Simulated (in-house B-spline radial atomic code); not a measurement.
**Fe³⁺: ionisation energy by several methods**

Wanted: one ionisation energy, Fe³⁺ to configuration [Ar] 3d4, up the ladder of functionals.

Method: Dirac-Coulomb, several functionals; spherical all-electron atom at the radial basis limit. Code: in-house B-spline radial atomic code version 1.

**1. The system**

| Quantity | Value |
| --- | --- |
| element | iron (Z = 26) |
| charge | +3 |
| electrons | 23 |
| configuration | [Ar] 3d5 |
| nucleus | Fermi, rms radius 3.738 fm |

The outer shells:

[Ar] 3d5
```
[Ar] core
3d [↑ ][↑ ][↑ ][↑ ][↑ ]
```

The boxes only draw the filling; these runs are spin-restricted and spherical.

**2. LDA (PW92)**

The run's settings:

```ini
Z = 26
electrons = 23.0
configuration = [Ar] 3d5
hamiltonian = dirac
method = lda,pw
spin_polarised = False
nucleus = fermi
rms_radius = 3.7377
mass_number = 56
atomic_mass = 55.934935537
speed_of_light = 137.035999084
```

**3. relativistic LDA**

Settings: those of step 2 with these lines changed.

```diff
@@ -4,3 +4,3 @@
 hamiltonian = dirac
-method = lda,pw
+method = lda_x_rel,vwn
 spin_polarised = False
```

**4. BLYP**

Settings: those of step 3 with these lines changed.

```diff
@@ -4,3 +4,3 @@
 hamiltonian = dirac
-method = lda_x_rel,vwn
+method = b88,lyp
 spin_polarised = False
```

**5. LDA (VWN5)**

Settings: those of step 4 with these lines changed.

```diff
@@ -4,3 +4,3 @@
 hamiltonian = dirac
-method = b88,lyp
+method = lda,vwn
 spin_polarised = False
```

**6. OLYP**

Settings: those of step 5 with these lines changed.

```diff
@@ -4,3 +4,3 @@
 hamiltonian = dirac
-method = lda,vwn
+method = optx,lyp
 spin_polarised = False
```

**7. RPBE**

Settings: those of step 6 with these lines changed.

```diff
@@ -4,3 +4,3 @@
 hamiltonian = dirac
-method = optx,lyp
+method = rpbe,pbe
 spin_polarised = False
```

**Question.** The tabulated ionisation energy is 54.91 ± 0.04 eV (measured; NIST Atomic Spectra Database). What does each method give, and which comes nearest?

The runs gave:

| method | rung | total energy (hartree) | ΔSCF (eV) | −ε highest (eV) | ΔSCF less tabulated (eV) |
| --- | --- | --- | --- | --- | --- |
| LDA (PW92) | LDA | -1268.0060 | 53.384 | 43.444 (3d5/2) | -1.526 |
| relativistic LDA | LDA | -1267.0207 | 53.411 | 43.468 (3d5/2) | -1.499 |
| LDA (VWN5) | LDA | -1268.0159 | 53.393 | 43.451 (3d5/2) | -1.517 |
| BLYP | GGA | -1270.6150 | 53.059 | 43.126 (3d5/2) | -1.851 |
| OLYP | GGA | -1270.8319 | 53.304 | 43.298 (3d5/2) | -1.606 |
| RPBE | GGA | -1270.5037 | 53.003 | 43.051 (3d5/2) | -1.907 |

**Reading.** The tabulated ionisation energy is 54.91 ± 0.04 eV (measured; NIST Atomic Spectra Database). relativistic LDA comes nearest (-1.499 eV) and RPBE is farthest (-1.907 eV, 3.5 %). All methods miss on the same side by much the same amount, which points to something that they share. Open shells are averaged (over orientations, and over spins where the run is restricted), while tables refer to the lowest levels. For the semilocal functionals minus the highest level recovers only 81 % of their own ΔSCF value, a mark of self-interaction.

Members of this set that are not shown: 8 used exact exchange with fractional occupations of an open shell, which is unsound here.

**Sources of the measured values.**

From NIST Atomic Spectra Database: ionisation energy of Fe³⁺ 54.91 ± 0.04 eV.

Cost: 6 timed runs behind this took 1.7 to 2.1 s of wall time each (median 1.7 s), on one thread (processor not recorded).
